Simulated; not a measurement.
# SnH− (triplet): trial inputs and their diagnosis at distance Sn1–H2 = 4.987 Å

2 inputs are run for SnH− (triplet) as typed; the log has to tell whether the result can be used and what must change.

Method: the settings change from run to run; program: unnamed code, Gaussian basis.

26 further runs of the same task are left out: 20 that didn't finish, 6 set aside as unsound or not needed.

### Step 1. What is computed

The geometry derives from a PBE0/def2-TZVPD stationary point (not a proven minimum). One bond is set to the value named and the two fragments are kept rigid. No spin-orbit coupling is included. Elements past krypton take def2 core potentials.

2 atoms, charge -1, spin multiplicity 3.

Atoms are counted from 1 here; the program's logs count them from 0.

No contacts short enough for the rule that draws bonds.

Geometry (Å):

```xyz
2
charge -1, multiplicity 3
Sn    0.0000    0.0000    0.0000
H     0.0000    0.0000    4.9870
```

### Step 2. Try 1

Input file in.yaml:

```yaml
crystal:
  periodic: [false, false, false]
  atoms:
    - {symbol: Sn, position_ang: [0.000000, 0.000000, 0.000000]}
    - {symbol: H, position_ang: [0.000000, 0.000000, 4.987000]}
basis:
  gaussian: {orbitals: def2-mTZVP}
total_charge: -1
magnetization: {spin_polarized: false, initial_magnetization: 2}
correlation: {method: fic_mrcisd_q, electrons: outside_noble_gas, active_space: {window: {electrons: 4, orbitals: 4}, states: [{multiplicity: 3, weights: [1, 1]}], root: 5}}
```

The run is started by

```sh
> dft run in.yaml --threads 1 --pin off --events-out ev --progress --plain --max-ram 2393MiB
```

Standard output:

```text
Error: the active space averages no state 5, counted from zero
```

It took 0.06 s on 1 thread of AMD EPYC, shared host.

What is wrong: The run was refused. The root asked for lies beyond the states averaged. Cure: average more states or name a lower root.

### Step 3. Try 2

Input file in.yaml:

```yaml
crystal:
  periodic: [false, false, false]
  atoms:
    - {symbol: Sn, position_ang: [0.000000, 0.000000, 0.000000]}
    - {symbol: H, position_ang: [0.000000, 0.000000, 4.987000]}
basis:
  gaussian: {orbitals: def2-SVP}
total_charge: -1
magnetization: {spin_polarized: false, initial_magnetization: 2}
correlation: {active_space: {ras: {orbitals: [2, 2, 18], electrons: 7, max_holes: 2, max_particles: 2}, fixed_orbitals: true}}
accuracy: high
scf: {lower_state_search: full}
```

Launched as before.

Standard output:

```text
Functional definition: HF
  name "HF"
  cite "Fock, Z. Phys. 61, 126 (1930) doi:10.1007/BF01340294"
  parent pbe
  exchange = exact_x
  correlation = 0
636 factors; integrals over basis functions are off by at most 6.7e-9 eV
mean field evaluation 1: about -5816.4750 eV, gradient 1.2e1 eV
mean field evaluation 2: about -5816.4853 eV, gradient 1.2e1 eV
mean field evaluation 4: about -5817.1830 eV, gradient 7.2e0 eV
mean field evaluation 8: about -5817.6035 eV, gradient 2.0e0 eV
mean field evaluation 16: about -5817.7364 eV, gradient 1.4e-1 eV
mean field evaluation 32: about -5817.6458 eV, gradient 9.2e-1 eV
mean field evaluation 64: about -5817.6748 eV, gradient 8.6e-9 eV
mean field evaluation 96: about -5817.6525 eV, gradient 1.6e-1 eV
mean field evaluation 128: about -5817.3831 eV, gradient 9.1e-1 eV
mean field evaluation 160: about -5817.7330 eV, gradient 4.4e-1 eV
mean field evaluation 192: about -5817.3520 eV, gradient 6.5e-7 eV
mean field evaluation 224: about -5817.3520 eV, gradient 2.2e-2 eV
mean field evaluation 256: about -5817.7372 eV, gradient 6.2e-6 eV
mean field evaluation 288: about -5817.6633 eV, gradient 5.1e-1 eV
mean field evaluation 320: about -5817.3520 eV, gradient 3.6e-4 eV
mean field evaluation 352: about -5817.3520 eV, gradient 1.3e-5 eV
mean field -5817.73719748 eV, -213.7978986035 hartree, gradient 1.1e-8 eV, S^2 2.000000; 23 other end points of the search recorded, 0 dependent functions left out
reference -5817.73719748 eV, -213.7978986035 hartree; 13, 11 occupied and 18, 20 virtual orbitals, 636 factors
Error: 7 electrons in 22 orbitals form no window around the highest filled level of the reference
```

It took 4.9 s on 1 thread of AMD EPYC, shared host.

What is wrong: The run stopped with an error. The electron count of the restricted space is wrong. Cure: count the correlated electrons again.

### Step 4. Summary

```csv
try,level,ended,cause,time
1,"MRCISD+Q(4,4)/def2-mTZVP",refused,the root asked for lies beyond the states averaged,0.06 s
2,CISD/def2-SVP,stopped by an error,the electron count of the restricted space is wrong,4.9 s
```

1 refused, 1 stopped by an error.
